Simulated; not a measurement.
# MnAs (P6_3/mmc): how the settings move a single-point run

Question: which choices in the input matter for MnAs (P6_3/mmc)?

The COD entry's cell or inner coordinates are ideal or old and differ from later refinements, so a difference from it is no clean test against experiment.

Computed with an electronic-structure code (reference: DFT PBE, scalar-relativistic, plane waves, PAW, unless a step's input says otherwise).

2 further runs of the same task are left out: 1 that didn't finish, 1 set aside as unsound or not needed. Runs told in other sessions of the task aren't counted.

### Step 1. Starting point

It takes space group P6_3/mmc (No. 194, hexagonal). Conventional cell: a = 3.648 Å, b = 3.648 Å, c = 5.496 Å, α = 90.00°, β = 90.00°, γ = 120.00°. Around Mn (site symmetry -3m) lie 6 As at 2.51 Å and 2 Mn at 2.75 Å. As (site symmetry -6m2) has 6 Mn at 2.51 Å in its first shell of neighbours.

As a file:

```
Mn As
1.0
     3.64843    0.00000    0.00000
    -1.82421    3.15963    0.00000
     0.00000    0.00000    5.49617
Mn As
2 2
Direct
  0.00000 0.00000 0.00000
  0.00000 0.00000 0.50000
  0.33333 0.66667 0.25000
  0.66667 0.33333 0.75000
```

### Step 2. Baseline

input.yaml reads:

```yaml
crystal:
  lattice:
    - [3.6484258572, 0.0, 0.0]
    - [-1.8242129286, 3.1596294762, 0.0]
    - [0.0, 0.0, 5.4961651978]
  atoms:
    - { symbol: Mn, position: [0.0, 0.0, 0.0], spin: 3.09 }
    - { symbol: Mn, position: [0.0, 0.0, 0.5], spin: 3.09 }
    - { symbol: As, position: [0.3333333333, 0.6666666667, 0.25] }
    - { symbol: As, position: [0.6666666667, 0.3333333333, 0.75] }
basis:
  ecutwfc: 420
  ecutrho_ratio: 4
kpoints:
  mp_grid: { grid: [10, 10, 6] }
  band_path:
    path:
      - [[0.0, 0.0, 0.0], [0.5, 0.0, 0.0], [0.33333333, 0.33333333, 0.0], [0.0, 0.0, 0.0], [0.0, 0.0, 0.5], [0.5, 0.0, 0.5], [0.33333333, 0.33333333, 0.5], [0.0, 0.0, 0.5]]
      - [[0.5, 0.0, 0.5], [0.5, 0.0, 0.0]]
      - [[0.33333333, 0.33333333, 0.5], [0.33333333, 0.33333333, 0.0]]
    npoints: 14
hamiltonian:
  xc: pbe
scf:
  occupations: { method: gaussian, width: 0.05 }
  lower_state_search: "off"
  n_extra_bands: 22
output:
  forces: true
  stress: true
  eigenvalues: true
  populations: true
  dos: { projected: true, de: 0.02, nscf_kmesh: { grid: [15, 15, 9] } }
  bader: true
  write_density: true
  write_potential: true
  elf: true
  volumetric_format: npy
magnetization:
  spin_polarized: true
checkpoint:
  read: start.run
  write: ck
  compress: false
  write_wavefunctions: false
  write_every: 100000
```

Command:

```sh
dft run input.yaml --threads 4 --pin off --max-ram 7168MiB --backend cpu --events-out ev --progress --plain --runs-dir out
```

The main lines of its log:

```text
[...]
Basis set: ecut = 420 eV, 1195 PW (Γ), exchange–correlation on 50×50×80 points (8 copies of the dense FFT grid, shifted against one another)
[...]
Magnetic group: BNS 194.263 (UNI 1493), of the structure as read, at distance tolerance 4.0e-5 Å
k-points: 56 of 600
[...]
SCF iter   1: F=—  HF=-17510.843281 eV  |F-HF|=—  |Δ(HF+E_count)|=         —  Δρ=1.13e-7 (↑8.93e-8 ↓1.13e-7)  dr2=2.44e-11  dr2_m=3.95e-13  M=5.599 μB ∫|m|=6.298 μB  β_m=0.30  ethr=2.56e-8  ⟨swp⟩=4.8  Hψ=40322  notcnv=0  defer=1
[...]
preconditioner: auto → Kerker (q_TF=auto, 2.704 Å⁻¹)  [metal: Δε(μ)=0.006 eV  Ē_g=13.995 eV  σ=0.050 eV  W_gap=0.07  n_scr=22 (ndim 8)  ℏωp=22.9 eV  f_vac=0.000  D(μ)=2.87/eV (n_scr^D=22)]
[...]
SCF iter   2: F=-17510.843281 eV  HF=-17510.843281 eV  |F-HF|=0.00e0  |Δ(HF+E_count)|=   3.36e-7  Δρ=4.40e-8 (↑4.40e-8 ↓1.45e-8)  dr2=5.67e-13  dr2_m=3.00e-13  M=5.599 μB ∫|m|=6.298 μB  ethr=1.00e-12  ⟨swp⟩=9.5  Hψ=28738  notcnv=0
[...]
SCF converged after 2 iterations
Magnetization: 5.5991 μB (32.7995 up, 27.2005 down)
[...]
Free energy (F): -17510.843281 eV
[...]
E sigma→0 (E₀):  -17510.841486 eV
[...]
Fermi energy:    14.452404 eV
[...]
  P = ⅓ Tr σ = 0.0081 GPa (0.081 kbar)
[...]
```

It took 23 s on 4 threads of Arm Neoverse V2, shared host; peak memory 0.77 GiB.

### Step 3. Variant: xc revpbe, mixing.algorithm msr1, mixing.beta 0.7, mixing.ndim 4, scf.algorithm direct_min, lower_state_search left out

input.yaml reads:

```yaml
crystal:
  lattice:
    - [3.648425857224, 0.0, 0.0]
    - [-1.824212928612, 3.15962947618, 0.0]
    - [0.0, 0.0, 5.4961651978]
  atoms:
    - { symbol: Mn, position: [0.0, 0.0, 0.0], spin: 3.5 }
    - { symbol: Mn, position: [0.0, 0.0, 0.5], spin: 3.5 }
    - { symbol: As, position: [0.3333333333333, 0.6666666666667, 0.25] }
    - { symbol: As, position: [0.6666666666667, 0.3333333333333, 0.75] }
basis:
  ecutwfc: 420
  ecutrho_ratio: 4
kpoints:
  mp_grid: { grid: [10, 10, 6] }
hamiltonian:
  xc: revpbe
scf:
  occupations: { method: gaussian, width: 0.05 }
  mixing: { algorithm: msr1, beta: 0.7, ndim: 4 }
  algorithm: direct_min
output:
  forces: true
  stress: true
  write_density: true
  write_potential: true
  elf: true
  volumetric_format: npy
magnetization:
  spin_polarized: true
```

Command:

```sh
dft run input.yaml --threads 4 --pin off --max-ram 7168MiB --backend cpu --events-out ev --progress --plain --runs-dir out
```

Standard output (excerpt; [...] marks lines left out):

```text
Warning: RAYON_NUM_THREADS=4 ignored (pool sized by the plan → 4); use --threads N
[...]
Pseudopotentials: kind: paw
Pseudopotential: Mn, paw, valence charge 15, recommended cutoff 420 eV (normal), Mn.paw
Pseudopotential: As, paw, valence charge 15, recommended cutoff 420 eV (normal), As.paw
Functional definition: revPBE
[...]
Crystal: 4 atoms, lattice volume = 63.358 Å³
Basis set: ecut = 420 eV, 1195 PW (Γ), exchange–correlation on 50×50×80 points (8 copies of the dense FFT grid, shifted against one another)
Bands: 41, of which v1, the nominal top of the filled ones, is band 30 counted from 1 (29 counted from 0)
Symmetry: 24 space group operations
Space group: P63/mmc (ITA 194), of the structure as read, at distance tolerance 4.0e-5 Å
Magnetic group: BNS 194.263 (UNI 1493), of the structure as read, at distance tolerance 4.0e-5 Å
k-points: 56 of 600
[...]
Starting moments: Σ|m| = 7 μB on 2 of 4 sites
[...]
SCF iter   1: F=—  HF=-17524.264151 eV  |F-HF|=—  |Δ(HF+E_count)|=         —  Δρ=3.90e-2 (↑3.90e-2 ↓2.67e-2)  dr2=2.00e0  dr2_m=1.44e-1  M=6.237 μB ∫|m|=6.693 μB  β_m=0.70  ethr=3.49e-3  ⟨swp⟩=3.5  Hψ=22571  notcnv=0
[...]
spin=Collinear: Kerker preconditioning applied to the charge; magnetization (m = ρ↑ − ρ↓) channel mixes plain (no charge-response kernel on spin).
[...]
SCF iter  11: F=-17525.845858 eV  HF=-17525.845858 eV  |F-HF|=2.16e-8  |Δ(HF+E_count)|=  1.09e-11  Δρ=3.71e-6 (↑3.71e-6 ↓2.43e-6)  dr2=2.16e-8  dr2_m=2.81e-10  M=5.695 μB ∫|m|=6.428 μB  ethr=8.33e-12  ⟨swp⟩=4.1  Hψ=12470  notcnv=0
[...]
the search or the solves at the SCF's close seem to have found levels that the self-consistency loop had missed (the run counts 2). By its estimate they hold under 1e-12 electrons; where the run keeps them, the occupations were computed again with them
SCF converged after 11 iterations
Magnetization: 5.6955 μB (32.8477 up, 27.1523 down)
Absolute magnetization: 6.4231 μB (∫|ρ↑−ρ↓|, with the PAW one-centre terms)
Spin contamination: 0.2097 ħ² per cell (⟨S²⟩ above its minimum at these occupations)
Per-site moments (μB) at R_I (Å): [(2.8635983302503423, 1.0374184934836412), (2.8635983302503387, 1.0374184934836412), (-0.11526489481827708, 1.0374184934836415), (-0.11526489481827697, 1.0374184934836412)]
Free energy (F): -17525.845858 eV
[...]
E sigma→0 (E₀):  -17525.844250 eV
Entropy (-TS):   -0.003217 eV (-0.804 meV/atom)
Fermi energy:    14.562164 eV
[...]
--- Forces (eV/Å), atoms counted from 1 ---
  atom   1  Mn     0.00000000     0.00000000    -0.00000000
  atom   2  Mn     0.00000000    -0.00000000     0.00000000
  atom   3  As     0.00000000    -0.00000000     0.00000000
  atom   4  As     0.00000000     0.00000000    -0.00000000
[...]
--- Stress (GPa, compression-positive) ---
        2.887807      -0.000000       0.000000
        0.000000       2.887807       0.000000
        0.000000       0.000000       2.973135
  P = ⅓ Tr σ = 2.9162 GPa (29.162 kbar)
--- Band table (eV; the first three rows and the last of 112) ---
[...]
```

Run time: 38 s. Hardware: 4 threads of Arm Neoverse V2, shared host; peak memory 1 GiB.

Total energies don't compare across a change of functional; the pressure goes from 0.0 to 2.9 GPa and the absolute moment goes from 6.29 to 6.42 μB. The search for lower states changed too.

### Step 4. Changing settings: ecutrho_ratio 8, accuracy low, lower_state_search left out

input.yaml reads:

```yaml
crystal:
  lattice:
    - [3.648425857224, 0.0, 0.0]
    - [-1.824212928612, 3.15962947618, 0.0]
    - [0.0, 0.0, 5.4961651978]
  atoms:
    - { symbol: Mn, position: [0.0, 0.0, 0.0], spin: 3.5 }
    - { symbol: Mn, position: [0.0, 0.0, 0.5], spin: 3.5 }
    - { symbol: As, position: [0.3333333333333, 0.6666666666667, 0.25] }
    - { symbol: As, position: [0.6666666666667, 0.3333333333333, 0.75] }
basis:
  ecutwfc: 420
  ecutrho_ratio: 8
kpoints:
  mp_grid: { grid: [10, 10, 6] }
hamiltonian:
  xc: pbe
scf:
  occupations: { method: gaussian, width: 0.05 }
output:
  forces: true
  stress: true
magnetization:
  spin_polarized: true
accuracy: low
```

Command:

```sh
dft run input.yaml --threads 4 --pin off --max-ram 7168MiB --backend cpu --events-out ev --progress --plain --runs-dir out
```

Standard output (excerpt; [...] marks lines left out):

```text
Warning: RAYON_NUM_THREADS=4 ignored (pool sized by the plan → 4); use --threads N
[...]
[... 3 set-up lines as earlier in the session ...]
Functional definition: PBE
[...]
Crystal: 4 atoms, lattice volume = 63.358 Å³
Basis set: ecut = 420 eV, 1195 PW (Γ), exchange–correlation on 72×72×108 points (8 copies of the dense FFT grid, shifted against one another)
Bands: 41, of which v1, the nominal top of the filled ones, is band 30 counted from 1 (29 counted from 0)
[... 2 set-up lines as earlier in the session ...]
Magnetic group: BNS 194.263 (UNI 1493), of the structure as read, at distance tolerance 4.0e-5 Å
k-points: 56 of 600
[...]
Starting moments: Σ|m| = 7 μB on 2 of 4 sites
[...]
SCF converged after 14 iterations
Magnetization: 5.5991 μB (32.7995 up, 27.2005 down)
Absolute magnetization: 6.2930 μB (∫|ρ↑−ρ↓|, with the PAW one-centre terms)
Spin contamination: 0.1965 ħ² per cell (⟨S²⟩ above its minimum at these occupations)
Per-site moments (μB) at R_I (Å): [(2.809540075245284, 1.0374184934836412), (2.809540075245285, 1.0374184934836412), (-0.10986105367251542, 1.0374184934836415), (-0.10986105367251474, 1.0374184934836412)]
Free energy (F): -17510.843285 eV
[...]
E sigma→0 (E₀):  -17510.841490 eV
Entropy (-TS):   -0.003590 eV (-0.897 meV/atom)
Fermi energy:    14.452415 eV
[...]
--- Forces (eV/Å), atoms counted from 1 ---
  atom   1  Mn     0.00000000     0.00000000    -0.00000000
  atom   2  Mn     0.00000000     0.00000000     0.00000000
  atom   3  As     0.00000000    -0.00000000     0.00000000
  atom   4  As    -0.00000000     0.00000000    -0.00000000
[...]
--- Stress (GPa, compression-positive) ---
        0.011849      -0.000000       0.000000
       -0.000000       0.011849       0.000000
        0.000000       0.000000       0.000616
  P = ⅓ Tr σ = 0.0081 GPa (0.081 kbar)
```

Run time: 6.5 s. Hardware: 4 threads of Arm Neoverse V2, shared host; peak memory 0.58 GiB.

Changing the numerical grids, accuracy level and search for lower states hardly moves the energy: 0.0 meV/atom.

### Step 5. Changing settings: mp_grid.grid [8, 8, 5], mixing.algorithm anderson, mixing.beta 0.5, mixing.ndim 8, lower_state_search left out

input.yaml reads:

```yaml
crystal:
  lattice:
    - [3.648425857224, 0.0, 0.0]
    - [-1.824212928612, 3.15962947618, 0.0]
    - [0.0, 0.0, 5.4961651978]
  atoms:
    - { symbol: Mn, position: [0.0, 0.0, 0.0], spin: 3.5 }
    - { symbol: Mn, position: [0.0, 0.0, 0.5], spin: 3.5 }
    - { symbol: As, position: [0.3333333333333, 0.6666666666667, 0.25] }
    - { symbol: As, position: [0.6666666666667, 0.3333333333333, 0.75] }
basis:
  ecutwfc: 420
  ecutrho_ratio: 4
kpoints:
  mp_grid: { grid: [8, 8, 5] }
hamiltonian:
  xc: pbe
scf:
  occupations: { method: gaussian, width: 0.05 }
  mixing: { algorithm: anderson, beta: 0.5, ndim: 8 }
output:
  forces: true
  stress: true
magnetization:
  spin_polarized: true
```

Command:

```sh
dft run input.yaml --threads 4 --pin off --max-ram 7168MiB --backend cpu --events-out ev --progress --plain --runs-dir out
```

Standard output (excerpt; [...] marks lines left out):

```text
Warning: RAYON_NUM_THREADS=4 ignored (pool sized by the plan → 4); use --threads N
[...]
[... 4 set-up lines as earlier in the session ...]
[...]
Crystal: 4 atoms, lattice volume = 63.358 Å³
Basis set: ecut = 420 eV, 1195 PW (Γ), exchange–correlation on 50×50×80 points (8 copies of the dense FFT grid, shifted against one another)
Bands: 41, of which v1, the nominal top of the filled ones, is band 30 counted from 1 (29 counted from 0)
[... 2 set-up lines as earlier in the session ...]
Magnetic group: BNS 194.263 (UNI 1493), of the structure as read, at distance tolerance 4.0e-5 Å
k-points: 30 of 320
[...]
Starting moments: Σ|m| = 7 μB on 2 of 4 sites
[...]
SCF converged after 16 iterations
Magnetization: 5.5734 μB (32.7867 up, 27.2133 down)
Absolute magnetization: 6.2623 μB (∫|ρ↑−ρ↓|, with the PAW one-centre terms)
Spin contamination: 0.1949 ħ² per cell (⟨S²⟩ above its minimum at these occupations)
Per-site moments (μB) at R_I (Å): [(2.7958785684178666, 1.0374184934836412), (2.7958785684178693, 1.0374184934836412), (-0.10833868499416087, 1.0374184934836415), (-0.10833868499416073, 1.0374184934836412)]
Free energy (F): -17510.839859 eV
[...]
E sigma→0 (E₀):  -17510.837961 eV
Entropy (-TS):   -0.003797 eV (-0.949 meV/atom)
Fermi energy:    14.478591 eV
[...]
--- Forces (eV/Å), atoms counted from 1 ---
  atom   1  Mn     0.00000000     0.00000000     0.00000000
  atom   2  Mn     0.00000000    -0.00000000     0.00000000
  atom   3  As     0.00000000    -0.00000000     0.00000000
  atom   4  As     0.00000000     0.00000000    -0.00000000
[...]
--- Stress (GPa, compression-positive) ---
        0.048580      -0.000000       0.000000
        0.000000       0.048580       0.000000
        0.000000       0.000000      -0.054343
  P = ⅓ Tr σ = 0.0143 GPa (0.143 kbar)
```

Run time: 3.9 s. Hardware: 4 threads of Arm Neoverse V2, shared host; peak memory 0.46 GiB.

Changing the k-point mesh, mixing and search for lower states moves the energy by +0.9 meV/atom.

### Step 6. Variant: mp_grid.grid [7, 7, 4], accuracy low, lower_state_search left out

input.yaml reads:

```yaml
crystal:
  lattice:
    - [3.648425857224, 0.0, 0.0]
    - [-1.824212928612, 3.15962947618, 0.0]
    - [0.0, 0.0, 5.4961651978]
  atoms:
    - { symbol: Mn, position: [0.0, 0.0, 0.0], spin: 3.5 }
    - { symbol: Mn, position: [0.0, 0.0, 0.5], spin: 3.5 }
    - { symbol: As, position: [0.3333333333333, 0.6666666666667, 0.25] }
    - { symbol: As, position: [0.6666666666667, 0.3333333333333, 0.75] }
basis:
  ecutwfc: 420
  ecutrho_ratio: 4
kpoints:
  mp_grid: { grid: [7, 7, 4] }
hamiltonian:
  xc: pbe
scf:
  occupations: { method: gaussian, width: 0.05 }
output:
  forces: true
  stress: true
  write_density: true
  write_potential: true
  elf: true
  volumetric_format: npy
magnetization:
  spin_polarized: true
accuracy: low
```

Command:

```sh
dft run input.yaml --threads 4 --pin off --max-ram 7168MiB --backend cpu --events-out ev --progress --plain --runs-dir out
```

Standard output (excerpt; [...] marks lines left out):

```text
Warning: RAYON_NUM_THREADS=4 ignored (pool sized by the plan → 4); use --threads N
[...]
[... 4 set-up lines as earlier in the session ...]
[...]
Crystal: 4 atoms, lattice volume = 63.358 Å³
Basis set: ecut = 420 eV, 1195 PW (Γ), exchange–correlation on 50×50×80 points (8 copies of the dense FFT grid, shifted against one another)
Bands: 41, of which v1, the nominal top of the filled ones, is band 30 counted from 1 (29 counted from 0)
[... 2 set-up lines as earlier in the session ...]
Magnetic group: BNS 194.263 (UNI 1493), of the structure as read, at distance tolerance 4.0e-5 Å
k-points: 24 of 196
[...]
Starting moments: Σ|m| = 7 μB on 2 of 4 sites
[...]
Absolute magnetization: 6.2592 μB (∫|ρ↑−ρ↓|, with the PAW one-centre terms)
Spin contamination: 0.1999 ħ² per cell (⟨S²⟩ above its minimum at these occupations)
Per-site moments (μB) at R_I (Å): [(2.7902543153230472, 1.0374184934836412), (2.790254315323051, 1.0374184934836412), (-0.11310329685967017, 1.0374184934836415), (-0.11310329685966977, 1.0374184934836412)]
Free energy (F): -17510.843114 eV
[...]
E sigma→0 (E₀):  -17510.841333 eV
Entropy (-TS):   -0.003562 eV (-0.890 meV/atom)
Fermi energy:    14.417062 eV
[...]
--- Forces (eV/Å), atoms counted from 1 ---
  atom   1  Mn     0.00000000     0.00000000    -0.00000000
  atom   2  Mn     0.00000000    -0.00000000     0.00000000
  atom   3  As    -0.00000000    -0.00000000     0.00000000
  atom   4  As     0.00000000     0.00000000    -0.00000000
[...]
--- Stress (GPa, compression-positive) ---
       -0.214647       0.000000       0.000000
       -0.000000      -0.214647       0.000000
        0.000000       0.000000       0.102416
  P = ⅓ Tr σ = -0.1090 GPa (-1.090 kbar)
--- Band table (eV; the first three rows and the last of 48) ---
[...]
```

Run time: 3.5 s. Hardware: 4 threads of Arm Neoverse V2, shared host; peak memory 0.45 GiB.

Changing the k-point mesh, accuracy level and search for lower states hardly moves the energy: 0.0 meV/atom.

### Step 7. All runs together

```csv
run,ending,energy change,pressure (GPa),gap (eV),abs. moment (μB),force (eV/Å),cycles,time
reference,converged,0,0.0,0.00,6.29,0.00,-,23 s
"1: xc revpbe, mixing.algorithm msr1, mixing.beta 0.7, mixing.ndim 4, scf.algorithm direct_min, lower_state_search left out",converged,not comparable,2.9,0.00,6.42,0.00,11,38 s
"2: ecutrho_ratio 8, accuracy low, lower_state_search left out",converged,0.0 meV/atom,0.0,0.00,6.29,0.00,14,6.5 s
"3: mp_grid.grid [8, 8, 5], mixing.algorithm anderson, mixing.beta 0.5, mixing.ndim 8, lower_state_search left out",converged,+0.9 meV/atom,0.0,0.00,6.26,0.00,16,3.9 s
"4: mp_grid.grid [7, 7, 4], accuracy low, lower_state_search left out",converged,0.0 meV/atom,-0.1,0.00,6.26,0.00,13,3.5 s
```

Times don't compare one to one where runs were asked for different outputs or read a saved state (see the inputs); cycles may leave out searches for a lower state.

Residual by cycle in the longest SCF loop of each run; runs are numbered as in the table. The quantity is the density residual dr2, in eV.

```csv
cycle,reference,run 1,run 2,run 3,run 4
1,2.4e-11,2,0.75,1.5,0.741
2,5.7e-13,0.935,0.288,0.389,0.289
4,-,0.339,0.292,0.266,0.304
5,-,0.295,0.0877,0.0897,0.102
6,-,0.0244,0.0294,0.0406,0.0182
8,-,2.0e-5,3.2e-4,0.00191,3.6e-4
9,-,2.3e-7,2.3e-4,0.00103,1.3e-4
11,-,2.2e-8,8.9e-7,7.3e-5,5.2e-7
12,-,-,1.1e-7,1.5e-5,9.0e-8
13,-,-,3.2e-9,1.1e-6,1.9e-8
15,-,-,-,1.4e-8,-
16,-,-,-,4.6e-8,-
```

Of the converged runs whose energies compare with the reference's, «mp_grid.grid [8, 8, 5], mixing.algorithm anderson, mixing.beta 0.5, mixing.ndim 8, lower_state_search left out» moves the energy most (+0.9 meV/atom; its mixing changes the path alone).
